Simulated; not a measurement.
# Nudged elastic band run: Ti$_{8}$SiH$_{4}$O$_{16}$

input.yaml

```yaml
crystal:
  lattice:
    - [7.654698, 0.0, 0.0]
    - [-1.966253, 7.44184, 0.0]
    - [0.0, 0.0, 17.362052]
  atoms:
    - { symbol: Ti, position: [0.4537472, 0.7955697, 0.0575969] }
    - { symbol: Ti, position: [0.15229438, 0.60158817, 0.17212367] }
    - { symbol: O, position: [0.91507332, 0.65485299, 0.1497943] }
    - { symbol: O, position: [0.6925909, 0.7631313, 0.0758132] }
    - { symbol: O, position: [0.60391475, 0.39729969, 0.09101794] }
    - { symbol: O, position: [0.00735433, 0.01949693, 0.07478493] }
    - { symbol: Ti, position: [0.9537472, 0.7955697, 0.0575969] }
    - { symbol: Ti, position: [0.65197903, 0.60235777, 0.17248724] }
    - { symbol: O, position: [0.41550987, 0.65325115, 0.14915218] }
    - { symbol: O, position: [0.1925909, 0.7631313, 0.0758132] }
    - { symbol: O, position: [0.09749606, 0.39729538, 0.08964427] }
    - { symbol: O, position: [0.50956821, 0.01895947, 0.07604617] }
    - { symbol: Ti, position: [0.05810544, 0.22503008, 0.15561814] }
    - { symbol: Ti, position: [0.75809435, 1.01639427, 0.27049157] }
    - { symbol: O, position: [0.51218401, 0.05550234, 0.28465577] }
    - { symbol: O, position: [0.28946456, 0.1488274, 0.17607304] }
    - { symbol: O, position: [0.19825087, 0.78567712, 0.24767099] }
    - { symbol: O, position: [0.60137315, 0.40818117, 0.23332302] }
    - { symbol: Ti, position: [0.55960582, 0.22486368, 0.15717038] }
    - { symbol: Ti, position: [0.25629218, 1.01562886, 0.26624091] }
    - { symbol: O, position: [0.01930749, 0.05316277, 0.2858326] }
    - { symbol: O, position: [0.79093105, 0.15108636, 0.18007032] }
    - { symbol: O, position: [0.69863213, 0.78855019, 0.24947509] }
    - { symbol: O, position: [0.10803155, 0.40619996, 0.23235617] }
    - { symbol: Si, position: [0.79333409, 0.26537966, 0.4059033] }
    - { symbol: H, position: [0.76311096, 0.06389639, 0.39544619] }
    - { symbol: H, position: [0.83600725, 0.35158413, 0.32925236] }
    - { symbol: H, position: [0.62521262, 0.29426613, 0.44040144] }
    - { symbol: H, position: [0.94927448, 0.31882517, 0.45989954] }
basis:
  ecutwfc: 420.0
kpoints:
  mp_grid: { grid: [2, 2, 1] }
hamiltonian:
  xc: pbe
  dispersion: d3bj
  pseudopotentials: { kind: paw, paw: { folder: soft_1 } }
scf:
  occupations: { method: fermi_dirac, width: 0.02 }
  lower_state_search: "off"
neb:
  images: 5
  f_tol: 0.05
  initial_path: idpp
  max_iterations: 80
  spring: 2.0
  constraints: [{ sites: [0, 3, 6, 9] }]
  final_atoms:
    - { symbol: Ti, position: [0.45374713, 0.79556976, 0.05759688] }
    - { symbol: Ti, position: [0.1531649, 0.60330032, 0.17170966] }
    - { symbol: O, position: [0.9155501, 0.65628805, 0.14924228] }
    - { symbol: O, position: [0.69259085, 0.76313134, 0.07581325] }
    - { symbol: O, position: [0.61188332, 0.40143998, 0.08969988] }
    - { symbol: O, position: [0.00636102, 0.0220678, 0.0720839] }
    - { symbol: Ti, position: [0.95374714, 0.79556976, 0.05759688] }
    - { symbol: Ti, position: [0.65317798, 0.60629637, 0.1749633] }
    - { symbol: O, position: [0.4168215, 0.66045666, 0.15164962] }
    - { symbol: O, position: [0.19259083, 0.76313134, 0.07581325] }
    - { symbol: O, position: [0.09219231, 0.40397721, 0.08597391] }
    - { symbol: O, position: [0.51177399, 0.01920912, 0.07481223] }
    - { symbol: Ti, position: [0.05347818, 0.22645715, 0.14828827] }
    - { symbol: Ti, position: [0.74069824, 1.01269673, 0.27381433] }
    - { symbol: O, position: [0.50710337, 0.04886292, 0.2755651] }
    - { symbol: O, position: [0.28713964, 0.14737204, 0.17166718] }
    - { symbol: O, position: [0.18194331, 0.78645472, 0.24761427] }
    - { symbol: O, position: [0.59245916, 0.4073125, 0.23225744] }
    - { symbol: Ti, position: [0.56620365, 0.22851397, 0.15477044] }
    - { symbol: Ti, position: [0.26283174, 1.01598005, 0.26104289] }
    - { symbol: O, position: [0.0407676, 0.08700074, 0.29246725] }
    - { symbol: O, position: [0.79884937, 0.16433694, 0.18232071] }
    - { symbol: O, position: [0.71118897, 0.78428116, 0.25391436] }
    - { symbol: O, position: [0.11760938, 0.40501109, 0.22958841] }
    - { symbol: Si, position: [0.7706007, 0.09231227, 0.42115705] }
    - { symbol: H, position: [1.06880852, 0.21959358, 0.29792965] }
    - { symbol: H, position: [0.87496815, 0.28640626, 0.4285554] }
    - { symbol: H, position: [0.59764752, 0.07681684, 0.46491451] }
    - { symbol: H, position: [0.8772801, -0.01174718, 0.4665498] }
  order_check: true
```

Run as:

```bash
$ dft run input.yaml --threads 4 --pin off --max-ram 10240MiB --backend cpu --events-out ev --progress --plain --runs-dir out
```

Output, in part (warnings, iteration lines):

```
NEB end point (image 0): max|allowed force component| = 7.689e-3 eV/Å (the criterion of neb.relax_end_points is 1.000e-2)
NEB end point (image 6): max|allowed force component| = 1.997e-2 eV/Å (the criterion of neb.relax_end_points is 1.000e-2)
NEB iter   1: max|band force component| = 4.056e0 eV/Å  barrier→ = 2.6843 eV  barrier← = 2.4210 eV  Δτ_max = 0.2000 Å  (116 SCF iters)
NEB iter   2: max|band force component| = 2.966e0 eV/Å  barrier→ = 1.5746 eV  barrier← = 1.3113 eV  Δτ_max = 0.2000 Å  (56 SCF iters)
NEB iter   3: max|band force component| = 1.089e1 eV/Å  barrier→ = 1.0405 eV  barrier← = 0.7771 eV  Δτ_max = 0.1019 Å  (56 SCF iters)
NEB iter   4: max|band force component| = 1.516e0 eV/Å  barrier→ = 0.9453 eV  barrier← = 0.6819 eV  Δτ_max = 0.2000 Å  (52 SCF iters)
NEB iter   5: max|band force component| = 8.387e-1 eV/Å  barrier→ = 0.8842 eV  barrier← = 0.6208 eV  Δτ_max = 0.2000 Å  (49 SCF iters)
NEB iter   6: max|band force component| = 3.513e0 eV/Å  barrier→ = 0.9784 eV  barrier← = 0.7151 eV  Δτ_max = 0.1011 Å  (52 SCF iters)
NEB iter   7: max|band force component| = 6.711e-1 eV/Å  barrier→ = 0.7120 eV  barrier← = 0.4486 eV  Δτ_max = 0.1434 Å  (49 SCF iters)
NEB iter   8: max|band force component| = 5.372e-1 eV/Å  barrier→ = 0.6393 eV  barrier← = 0.3759 eV  CI = image 3  Δτ_max = 0.2000 Å  (47 SCF iters)
NEB iter   9: max|band force component| = 7.210e-1 eV/Å  barrier→ = 0.7931 eV  barrier← = 0.5298 eV  CI = image 3  Δτ_max = 0.1638 Å  (47 SCF iters)
NEB iter  10: max|band force component| = 6.206e-1 eV/Å  barrier→ = 0.8786 eV  barrier← = 0.6152 eV  CI = image 3  Δτ_max = 0.2000 Å  (45 SCF iters)
NEB iter  11: max|band force component| = 5.733e-1 eV/Å  barrier→ = 0.9237 eV  barrier← = 0.6603 eV  CI = image 3  Δτ_max = 0.1991 Å  (46 SCF iters)
NEB iter  12: max|band force component| = 2.958e-1 eV/Å  barrier→ = 0.8983 eV  barrier← = 0.6349 eV  CI = image 3  Δτ_max = 0.2000 Å  (47 SCF iters)
NEB iter  13: max|band force component| = 1.730e-1 eV/Å  barrier→ = 0.8691 eV  barrier← = 0.6057 eV  CI = image 3  Δτ_max = 0.2000 Å  (49 SCF iters)
NEB iter  14: max|band force component| = 1.770e-1 eV/Å  barrier→ = 0.8524 eV  barrier← = 0.5891 eV  CI = image 3  Δτ_max = 0.1005 Å  (46 SCF iters)
NEB iter  15: max|band force component| = 1.447e-1 eV/Å  barrier→ = 0.8503 eV  barrier← = 0.5869 eV  CI = image 3  Δτ_max = 0.1002 Å  (45 SCF iters)
NEB iter  16: max|band force component| = 1.131e-1 eV/Å  barrier→ = 0.8475 eV  barrier← = 0.5842 eV  CI = image 3  Δτ_max = 0.1006 Å  (42 SCF iters)
NEB iter  17: max|band force component| = 6.697e-2 eV/Å  barrier→ = 0.8455 eV  barrier← = 0.5822 eV  CI = image 3  Δτ_max = 0.0766 Å  (44 SCF iters)
NEB iter  18: max|band force component| = 3.802e-2 eV/Å  barrier→ = 0.8446 eV  barrier← = 0.5812 eV  CI = image 3  CI's point: of a kind that is not told: the force calls were inconclusive, a negative curvature could not be distinguished from the path's own, the only one lies far off the path, or fixed occupations may fill a level only in part  Δτ_max = 0.0000 Å  (494 SCF iters)
```

The run converged. By the program's own check the climbing image is of a kind that is not told: the force calls were inconclusive, a negative curvature could not be distinguished from the path's own, the only one lies far off the path, or fixed occupations may fill a level only in part (lowest curvatures found: -3.63 and 0.08 eV/Å²). Limits of this set-up: thin slab, slab without dipole correction, a typed lattice constant that wasn't relaxed here.

Final band (atoms are numbered from 1 in the order of the input):

| image | path coordinate (Å) | energy (eV) | Si25–H26 (Å) | O21–H26 (Å) |
| --- | --- | --- | --- | --- |
| 0 | 0.00 | 0.00 | 1.52 | 2.75 |
| 1 | 1.34 | 0.03 | 1.51 | 2.60 |
| 2 | 2.68 | 0.14 | 1.51 | 2.24 |
| 3 | 4.02 | 0.84 | 1.81 | 1.29 |
| 4 | 5.25 | 0.34 | 2.73 | 0.98 |
| 5 | 6.48 | 0.28 | 3.10 | 0.99 |
| 6 | 7.71 | 0.26 | 3.10 | 0.99 |

Run time: 15 min on 4 threads of Intel(R) Xeon(R) 6975P-C (Granite Rapids), with other jobs on the host, peak memory 5.4 GiB.
